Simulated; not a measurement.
# MgV3CrS8: from the listed structure to its properties, part 3 of 4

Aim: for MgV3CrS8, relax cell and atoms, see whether it has a gap, which orbitals make up the states near it and how charge is shared and compare with the cell as listed.

DFT PBE, scalar-relativistic, plane waves, PAW. The steps go on from the part before.

### 4 Electronic structure at the relaxed geometry

The input, input.yaml:

```yaml
crystal:
  lattice:
    - [6.0250428603, -3.4778083816, 0.0007087596]
    - [6.0250428603, 3.4778083816, 0.0007087596]
    - [-4.0216525792, 0.0, 5.8120602311]
  atoms:
    - { symbol: Mg, position: [0.1305927772, 0.1305927772, 0.8903227157] }
    - { symbol: V, position: [0.5169301854, 0.5169301854, 0.4896593147], spin: 1.37 }
    - { symbol: V, position: [0.5167842156, 0.9562597296, 0.4891212905], spin: 1.36 }
    - { symbol: V, position: [0.9562597296, 0.5167842156, 0.4891212905], spin: 1.36 }
    - { symbol: Cr, position: [0.504112845, 0.504112845, 0.0106857295], spin: 2.85 }
    - { symbol: S, position: [0.7474737079, 0.7474737079, 0.2526516869] }
    - { symbol: S, position: [0.2620797289, 0.7093914105, 0.7325683624] }
    - { symbol: S, position: [0.2668340148, 0.2668340148, 0.2998057067] }
    - { symbol: S, position: [0.7093914105, 0.2620797289, 0.7325683624] }
    - { symbol: S, position: [0.7507683957, 0.7507683957, 0.7510623824] }
    - { symbol: S, position: [0.2588697643, 0.7471034622, 0.2523744789] }
    - { symbol: S, position: [0.262187763, 0.262187763, 0.7325032006] }
    - { symbol: S, position: [0.7471034622, 0.2588697643, 0.2523744789] }
basis:
  ecutwfc: 420
kpoints:
  mp_grid: { grid: [6, 6, 6] }
  band_path:
    path:
      - [[0.0, 0.0, 0.0], [-0.37315954, 0.37315954, 0.0]]
      - [[-0.62684046, -0.37315954, 0.0], [-0.5, -0.5, 0.0], [0.0, 0.0, 0.0], [-0.5, -0.5, 0.5], [-0.74630003, -0.25369997, 0.5]]
      - [[-0.25369997, 0.25369997, 0.5], [0.0, 0.0, 0.5], [0.0, 0.0, 0.0]]
      - [[-0.5, 0.0, 0.5], [0.0, 0.0, 0.0], [-0.5, 0.0, 0.0]]
    npoints: 10
hamiltonian:
  xc: pbe
scf:
  occupations: { method: gaussian, width: 0.1 }
  n_extra_bands: 32
output:
  forces: true
  stress: true
  eigenvalues: true
  populations: true
  dos: { projected: true, de: 0.02, nscf_kmesh: { grid: [9, 9, 9] } }
  bader: false
  write_density: true
  write_potential: true
  elf: true
  volumetric_format: npy
magnetization:
  spin_polarized: true
checkpoint:
  read: start.run
  write: ck
  compress: false
  write_wavefunctions: false
  write_every: 100000
```

Started as:

```sh
> dft run input.yaml --threads 4 --pin off --max-ram 9216MiB --backend cpu --events-out ev --progress --plain --runs-dir out
```

What it wrote:

```text
Warning: checkpoint.read: spin seed differs: saved 4b18492c55c6…, current 29b15e499731…; the loaded state replaces the seed-built initial guess (but the starting_ns of a DFT+U solve that opens without the state's occupation matrices), so the run may converge into the producing seed's basin, or, where the symmetry group that follows from this deck's starting moments and starting_ns does not hold the saved magnetisation, lose that magnetisation at its first build. Where atoms have moved since the state was saved, this difference can also decide whether moments are moved with them. A self-consistent run of this deck without the state starts from its starting moments and, under a DFT+U term, its starting_ns
Warning: RAYON_NUM_THREADS=4 ignored (pool sized by the plan → 4); use --threads N
scf.n_extra_bands = 32 over 56 filled bands (N_el = 111.0): the run solves 88 bands
Engine: dft, aarch64-unknown-linux-gnu
Pseudopotentials: kind: paw
Pseudopotential: Mg, paw, valence charge 10, recommended cutoff 420 eV (normal), Mg.paw
Pseudopotential: V, paw, valence charge 13, recommended cutoff 420 eV (normal), V.paw
Pseudopotential: Cr, paw, valence charge 14, recommended cutoff 420 eV (normal), Cr.paw
Pseudopotential: S, paw, valence charge 6, recommended cutoff 420 eV (normal), S.paw
Functional definition: PBE
  parameter kappa = 0.804
  parameter beta = 0.06672455060314922
  exchange = pbe_x(kappa = kappa, mu = beta*pi^2/3)
  correlation = pbe_c(beta = beta)
Crystal: 13 atoms, lattice volume = 243.591 Å³
Basis set: ecut = 420 eV, 4765 PW (Γ), exchange–correlation on 96×96×96 points (8 copies of the dense FFT grid, shifted against one another)
Bands: 88, of which v1, the nominal top of the filled ones, is band 56 counted from 1 (55 counted from 0)
Symmetry: 2 space group operations
Space group: Cm (ITA 8), of the structure as read, at distance tolerance 6.2e-5 Å
Magnetic group: BNS 8.32 (UNI 39), of the structure as read, at distance tolerance 6.2e-5 Å
k-points: 68 of 216 (time reversal used)
Non-local potential: Mg, projectors of the file, l = 0: 3, l = 1: 2, l = 2: 1
Non-local potential: V, projectors of the file, l = 0: 3, l = 1: 2, l = 2: 3, l = 3: 1
Non-local potential: Cr, projectors of the file, l = 0: 3, l = 1: 2, l = 2: 3, l = 3: 1
Non-local potential: S, projectors of the file, l = 0: 2, l = 1: 2, l = 2: 2
PAW form: soft (Blöchl's): semilocal exchange-correlation on the pseudo side does not see the compensation charge
PAW one-centre angular grid: Mg, 110 points (default); XC on 64 Gauss nodes
PAW one-centre angular grid: V, 590 points (default); XC on 64 Gauss nodes
PAW one-centre angular grid: Cr, 590 points (default); XC on 64 Gauss nodes
PAW one-centre angular grid: S, 110 points (default); XC on 64 Gauss nodes
Initial density: read from a saved state, or passed on in memory by an earlier SCF of this step, an earlier step, the calling program or the single point that the run made first
Starting moments: Σ|m| = 6.94 μB on 4 of 13 sites; this step starts from the density that it was given
Initial wavefunctions: pseudopotential atomic-orbital guess
Functional: x = pbe(κ = 0.804, μ = 0.2195149727645171), c = pbe(β = 0.06672455060314922)
iter 1 solved again at ethr=1.50e-7 eV; its pass at ethr=3.10e-3 eV (dr2=1.66e-4 eV) is discarded
SCF iter   1: F=—  HF=-21267.172954 eV  |F-HF|=—  |Δ(HF+E_count)|=         —  Δρ=3.85e-7 (↑3.85e-7 ↓2.80e-7)  dr2=9.98e-10  dr2_m=1.46e-11  M=6.990 μB ∫|m|=8.476 μB  β_m=0.30  ethr=1.50e-7  ⟨swp⟩=5.5  Hψ=85323  notcnv=0  defer=3
eigensolver tolerance schedule: the retry pair's looser diagonalisation over-reported the residual by 166712.97 of it (diagonalisation noise at an unbounded share of the residual, at the tolerance the schedule requests for it); recorded, not acted on — ethr = c·dr2/N_el stays at c = 1.0e-1
preconditioner: auto → Kerker (q_TF=auto, 2.393 Å⁻¹)  [metal: Δε(μ)=0.016 eV  Ē_g=9.682 eV  σ=0.100 eV  W_gap=0.09  n_scr=58 (ndim 8)  ℏωp=20.0 eV  f_vac=0.023  D(μ)=6.39/eV (n_scr^D=52)]
spin=Collinear: Kerker preconditioning applied to the charge; magnetization (m = ρ↑ − ρ↓) channel mixes plain (no charge-response kernel on spin).
SCF iter   2: F=—  HF=-21267.172794 eV  |F-HF|=—  |Δ(HF+E_count)|=   1.60e-4  Δρ=1.18e-7 (↑1.18e-7 ↓9.16e-8)  dr2=1.20e-10  dr2_m=1.79e-12  M=6.990 μB ∫|m|=8.476 μB  β_m=0.27  ethr=1.00e-12  ⟨swp⟩=15.2  Hψ=80314  notcnv=0
SCF iter   3: F=-21267.172794 eV  HF=-21267.172794 eV  |F-HF|=2.18e-11  |Δ(HF+E_count)|=  1.46e-11  Δρ=9.02e-8 (↑9.02e-8 ↓6.17e-8)  dr2=4.83e-11  dr2_m=1.55e-12  M=6.990 μB ∫|m|=8.476 μB  ethr=1.00e-12  ⟨swp⟩=3.0  Hψ=38774  notcnv=0
SCF 1 converged in 3 iterations: F = -21267.172794 eV  dr2 = 4.83e-11
NSCF: frozen V_eff on 94 k-points
NSCF: frozen V_eff on 205 k-points
SCF converged after 3 iterations
Magnetization: 6.9896 μB (58.9948 up, 52.0052 down)
Absolute magnetization: 8.4749 μB (∫|ρ↑−ρ↓|, with the PAW one-centre terms)
Spin contamination: 0.2328 ħ² per cell (⟨S²⟩ above its minimum at these occupations)
Per-site moments (μB) at R_I (Å): [(0.006447848284669338, 0.9818070704109718), (1.2427287894100043, 0.9588610875778505), (1.2339264369919827, 0.9576823120653654), (1.2339264369919827, 0.9576823120653654), (2.5950338766955627, 0.9949736317302803), (-0.06809719127339182, 0.9583616342600784), (-0.06541793854574555, 0.990879741758045), (-0.04736745949793765, 0.9818070704109718), (-0.06541793854574543, 0.990879741758045), (-0.03666488973244944, 0.9612016803077472), (-0.06835684420741658, 0.9576823120653654), (-0.06544968388581265, 0.9909714348969827), (-0.06835684420741626, 0.9576823120653654)]
Free energy (F): -21267.172794 eV
Harris-Foulkes:  -21267.172794 eV  (|F-HF|=2.18e-11)
Internal energy: -21267.140863 eV  (E = F + TS)
E sigma→0 (E₀):  -21267.156828 eV
Entropy (-TS):   -0.031931 eV (-2.456 meV/atom)
Fermi energy:    7.903057 eV
--- Per-component energies (eV) ---
  E_band       = -1368.003392
  E_kinetic    = 2277.426731
  E_local      = -9953.918829  (includes V_loc(G=0)·N_el)
  E_nonlocal   = 266.035388
  E_hartree    = 4175.358522
  E_xc         = -1336.110047
  E_vxc        = -1409.905209  (∫ρ·V_xc dr)
  E_paw        = -9628.154294  (= ΣΔE_a)
  E_vpaw       = -898.359584  (= ΣTr[D̂ρ^β])
  E_aug_tail   = 0.001168  (compensation charges beyond the density's cutoff)
  E_ewald      = -7067.779502
  E_smearing   = -0.031931  (= −TS)
  E_closure    = -0.000000  (closes the sum)
  Σ components = -21267.172794   (vs F -21267.172794, Δ=0.00e0)
--- Forces (eV/Å), atoms counted from 1 ---
  atom   1  Mg     0.00021215    -0.00000000    -0.00170436
  atom   2  V     -0.00150815     0.00000000     0.00150552
  atom   3  V     -0.00029580     0.00104427    -0.00068604
  atom   4  V     -0.00029580    -0.00104427    -0.00068604
  atom   5  Cr     0.00083031     0.00000000    -0.00089781
  atom   6  S      0.00059619     0.00000000     0.00010373
  atom   7  S     -0.00045557    -0.00080040     0.00038031
  atom   8  S     -0.00010191     0.00000000     0.00147644
  atom   9  S     -0.00045557     0.00080040     0.00038031
  atom  10  S      0.00049942    -0.00000000     0.00036990
  atom  11  S      0.00005006    -0.00007763    -0.00044287
  atom  12  S      0.00087511     0.00000000     0.00064397
  atom  13  S      0.00005006     0.00007763    -0.00044287
  max |Σ_I F_I| component: 5.00e-7 eV/Å
--- Stress (GPa, compression-positive) ---
       -0.003099       0.000000      -0.000513
        0.000000      -0.003341      -0.000000
       -0.000513      -0.000000      -0.006412
  P = ⅓ Tr σ = -0.0043 GPa (-0.043 kbar)
--- Band table (eV; the first three rows and the last of 136) ---
  k-point 0 ↑: bands = ["-67.2285", "-64.9929", "-57.4237", "-57.4156", "-57.4096", "-36.3553", "-36.3358", "-36.3353", "-33.9903", "-33.9901", "-33.9771", "-31.3181", "-31.2917", "-31.2879", "-31.2401", "-31.2401", "-31.2312", "-31.2249", "-31.2124", "-31.2098", "-6.1632", "-4.6801", "-4.6403", "-4.4552", "-4.4497", "-4.2258", "-4.2254", "-4.1644", "1.7521", "2.1085", "2.1941", "2.1948", "2.9529", "3.2442", "3.2454", "4.3379", "4.3384", "4.8073", "4.8079", "4.8686", "4.8827", "5.1361", "5.1412", "5.3263", "5.3966", "5.3988", "5.8870", "5.8883", "5.9748", "6.3752", "6.3761", "6.6432", "7.0240", "7.1065", "7.1074", "7.1799", "7.2920", "7.2937", "7.7856", "7.7968", "8.1897", "8.2946", "8.6928", "8.6955", "10.1998", "10.1998", "10.5113", "10.5144", "10.6840", "10.7944", "10.7992", "10.8075", "12.1389", "12.2481", "12.2510", "12.4119", "13.4210", "13.4264", "13.4420", "13.6931", "14.9011", "14.9165", "14.9175", "15.8093", "16.1847", "16.1861", "16.2581", "16.2622"]
  k-point 1 ↑: bands = ["-67.2285", "-64.9929", "-57.4237", "-57.4156", "-57.4096", "-36.3553", "-36.3358", "-36.3353", "-33.9903", "-33.9901", "-33.9771", "-31.3181", "-31.2917", "-31.2879", "-31.2401", "-31.2401", "-31.2312", "-31.2249", "-31.2124", "-31.2098", "-6.0945", "-4.7682", "-4.6656", "-4.4636", "-4.4583", "-4.2213", "-4.2206", "-4.1788", "1.8739", "2.2944", "2.2950", "2.3450", "3.0041", "3.2625", "3.2636", "4.2805", "4.2806", "4.7168", "4.7691", "4.7699", "4.8425", "5.0738", "5.1187", "5.1221", "5.2930", "5.2951", "5.7903", "5.7919", "6.0445", "6.5143", "6.5463", "6.5468", "6.7765", "7.0828", "7.0840", "7.2509", "7.2519", "7.2839", "7.8695", "7.8795", "8.2476", "8.3065", "8.7152", "8.7176", "9.9176", "9.9201", "10.4861", "10.4895", "10.5712", "10.6174", "10.7242", "10.7260", "12.3858", "12.5384", "12.5412", "12.7466", "13.7751", "13.8174", "13.8211", "13.9113", "15.0319", "15.0329", "15.0670", "15.5791", "15.9409", "15.9456", "16.5482", "16.5490"]
  k-point 2 ↑: bands = ["-67.2285", "-64.9929", "-57.4237", "-57.4156", "-57.4096", "-36.3553", "-36.3358", "-36.3353", "-33.9903", "-33.9901", "-33.9771", "-31.3181", "-31.2917", "-31.2879", "-31.2402", "-31.2401", "-31.2312", "-31.2249", "-31.2124", "-31.2098", "-5.9108", "-5.0434", "-4.6599", "-4.4792", "-4.4744", "-4.2133", "-4.2122", "-4.2059", "2.1834", "2.5493", "2.5499", "2.9430", "3.0832", "3.2911", "3.2921", "4.1185", "4.1201", "4.3816", "4.6070", "4.6091", "4.6286", "4.7727", "4.9246", "4.9248", "5.2804", "5.2825", "5.7143", "5.8543", "5.8564", "6.1755", "6.6930", "6.6931", "6.8083", "7.0353", "7.0380", "7.1812", "7.1817", "7.3910", "8.0355", "8.0438", "8.3348", "8.3414", "8.7543", "8.7558", "9.4942", "9.4992", "10.3302", "10.3493", "10.4068", "10.4096", "10.5621", "10.5631", "12.7951", "13.1895", "13.1928", "13.5611", "14.3043", "14.4777", "14.5112", "14.5124", "15.1310", "15.2067", "15.2082", "15.6667", "15.7980", "15.8031", "16.7646", "17.0039"]
  k-point 67 ↓: bands = ["-67.2247", "-62.1247", "-56.0333", "-56.0256", "-56.0118", "-33.9861", "-33.9860", "-33.9722", "-33.5650", "-33.5020", "-33.5004", "-29.9774", "-29.9638", "-29.9335", "-29.9249", "-29.8468", "-29.8438", "-29.8041", "-29.7859", "-29.7754", "-5.7203", "-5.2616", "-4.6804", "-4.5856", "-4.5370", "-4.3664", "-4.2809", "-4.2153", "2.6530", "2.9459", "3.0464", "3.2867", "3.4017", "3.4448", "3.8860", "4.2533", "4.3238", "4.4000", "4.6720", "4.7233", "4.8324", "4.9651", "5.0834", "5.1716", "5.3019", "5.4173", "5.5055", "6.1576", "6.2636", "6.2927", "6.8923", "6.9280", "8.3843", "8.4306", "8.4960", "8.9279", "9.0576", "9.1084", "9.6223", "9.7164", "9.7933", "9.9186", "10.1160", "10.1165", "10.1784", "10.3110", "10.8196", "10.8979", "10.9207", "10.9344", "11.3348", "11.4846", "13.2043", "13.6981", "13.8450", "14.0733", "14.8866", "14.9259", "15.0048", "15.1640", "15.4175", "15.5588", "15.5757", "16.6727", "16.7023", "16.7847", "16.9046", "17.1362"]
--- Löwdin populations: 13 sites ---
  site symbol       q [e]    m [muB]
     0     Mg      8.5678     0.0120
     1      V     12.2171     1.5820
     2      V     12.2170     1.5720
     3      V     12.2170     1.5720
     4     Cr     13.3155     2.9323
     5      S      6.3238    -0.1139
     6      S      6.6005    -0.1033
     7      S      6.6274    -0.0795
     8      S      6.6005    -0.1033
     9      S      6.3023    -0.0741
    10      S      6.3246    -0.1144
    11      S      6.6001    -0.1032
    12      S      6.3246    -0.1144
  spilling = 0.006863 (of n_electrons = 111.000000)
```

Run time: 7.4 min. Hardware: 4 threads of Arm Neoverse V2, shared host; peak memory 3.8 GiB.

start.run is the saved state of the run that this one goes on from.

Site by site:

```
atom  moment in the atom's sphere (μB)  Löwdin electrons
 Mg1                              0.01              8.57
  V2                              1.24             12.22
  V3                              1.23             12.22
  V4                              1.23             12.22
 Cr5                              2.60             13.32
  S6                             -0.07              6.32
  S7                             -0.07              6.60
  S8                             -0.05              6.63
  S9                             -0.07              6.60
 S10                             -0.04              6.30
 S11                             -0.07              6.32
 S12                             -0.07              6.60
 S13                             -0.07              6.32
```

The Löwdin counts miss 0.76 of the 111 electrons, which the atomic orbitals do not span, so they are no charges.

bands.tsv at the labelled points (eV, zero at the Fermi level; the bands nearest the Fermi level):

| point | band 56 up | band 57 up | band 58 up | band 59 up | band 60 up | band 53 dn | band 61 up | band 62 up |
| --- | --- | --- | --- | --- | --- | --- | --- | --- |
| Γ | -0.72 | -0.61 | -0.61 | -0.12 | -0.11 | 0.01 | 0.29 | 0.39 |
| C | -0.58 | -0.45 | -0.42 | -0.08 | 0.10 | 0.50 | 0.49 | 0.68 |
| C2 | -0.58 | -0.45 | -0.42 | -0.08 | 0.10 | 0.50 | 0.49 | 0.68 |
| Y2 | -0.57 | -0.40 | -0.36 | -0.11 | 0.19 | 0.38 | 0.50 | 0.70 |
| Γ | -0.72 | -0.61 | -0.61 | -0.12 | -0.11 | 0.01 | 0.29 | 0.39 |
| M2 | -0.77 | -0.52 | -0.47 | -0.15 | -0.02 | 0.48 | 0.44 | 0.49 |
| D | -0.56 | -0.48 | -0.42 | 0.03 | 0.09 | 0.59 | 0.51 | 0.68 |
| D2 | -0.56 | -0.48 | -0.42 | 0.03 | 0.09 | 0.59 | 0.51 | 0.68 |
| A | -0.75 | -0.75 | -0.47 | 0.22 | 0.23 | 0.48 | 0.45 | 0.48 |
| Γ | -0.72 | -0.61 | -0.61 | -0.12 | -0.11 | 0.01 | 0.29 | 0.39 |
| L2 | -0.57 | -0.40 | -0.36 | -0.10 | 0.18 | 0.39 | 0.50 | 0.70 |
| Γ | -0.72 | -0.61 | -0.61 | -0.12 | -0.11 | 0.01 | 0.29 | 0.39 |
| V2 | -0.77 | -0.52 | -0.47 | -0.15 | -0.02 | 0.48 | 0.44 | 0.49 |

Counts of states by energy window (eV from the Fermi level), total and by projection:

```csv
from,to,total,V 3d,Cr 3d,S 3p
-6,-5,4.00,0.43,0.16,2.96
-5,-4,10.73,1.12,0.39,8.31
-4,-3,12.36,2.50,0.98,8.36
-3,-2,12.60,2.19,0.79,9.07
-2,-1,9.06,1.29,1.21,6.20
-1,0,6.27,3.11,1.08,1.89
0,1,7.62,5.55,0.43,1.33
1,2,10.11,5.36,2.24,1.93
2,3,11.44,5.38,1.75,3.53
3,4,3.77,1.66,0.53,1.24
4,5,0.63,0.01,0.00,0.05
5,6,3.90,0.10,0.03,0.31
```

Below -6 eV lie 56 or so more states.

The maps below are laid out on this run's own conventional cell (a, b, c = 6.957, 6.957, 17.438 Å).

Density in a lattice plane of the grid's cell (edges 6.96 and 17.44 Å, at 0.159 of the third edge), which holds Mg and Cr and S.

Ten even steps from '0' (0.01 e/Å³) to '9' (19.34 e/Å³):
```
0000000000
0000000000
0000000000
0000000000
0000000000
0000000021
0000000042
0000000000
0000000000
0000000000
0000000000
0000000000
0000000000
0000000092
0000000000
0000000000
0003100000
0000000000
0000000000
0000000000
```
Columns run along the first of these edges and rows up along the second, over one cell in 10 and 20 even steps from the bottom left corner. Atoms in the plane (fractional): Mg at (0.83, 0.30), Cr at (0.83, 0.67), S at (0.83, 0.43), S at (0.83, 0.92), S at (0.33, 0.42).

ELF in the same plane.

Ten even steps from ' ' (0.01) to '@' (0.89):
```
**  ##@@@@==  @@@@@@
##::@@==%%##::@@--##
....==%%##....::**++
::==--    ==--::....
%%@@**  ..%%@@**..::
--++::    ==++..##==
....        ::..@@**
%%%%--    **%%**..::
##%%==  ..**@@++  ..
......==--....::++==
##..%%%%@@**..@@==%%
**..@@==%%##..%%@@@@
..  --##**    ::::::
--++..    --**  --==
%%%%**..::%%@@++    
--**::==::++++::    
  ::..%%**....      
##%%++  ..##%%++    
####--  ..++%%==    
      ::..      ==--
```
Columns run along the first of these edges and rows up along the second, over one cell in 10 and 20 even steps from the bottom left corner. Atoms in the plane (fractional): Mg at (0.83, 0.30), Cr at (0.83, 0.67), S at (0.83, 0.43), S at (0.83, 0.92), S at (0.33, 0.42).

Both are smooth fields of the valence electrons: close to the nuclei they are not physical.

Spin density (up less down) in a lattice plane of the grid's cell (edges 6.96 and 17.44 Å, at 0.159 of the third edge), which holds Mg and Cr and S.

Ten even steps from ' ' (-0.04 e/Å³) to '@' (1.71 e/Å³):
```
                    
                    
                    
                    
                    
                **::
              ..@@==
                    
                    
                    
                    
                    
                    
                    
                    
      ..            
      ==::          
                    
                    
                    
```
Columns run along the first of these edges and rows up along the second, over one cell in 10 and 20 even steps from the bottom left corner. Atoms in the plane (fractional): Mg at (0.83, 0.30), Cr at (0.83, 0.67), S at (0.83, 0.43), S at (0.83, 0.92), S at (0.33, 0.42).

Maxima of ELF outside the ion cores: 0.93 beside S, off the lines to its neighbours, 0.8 Å from S; 0.93 on the S–Mg line, 1.0 Å from S; 0.91 on the S–V line, 0.9 Å from S.

(Continued in part 4 of 4.)
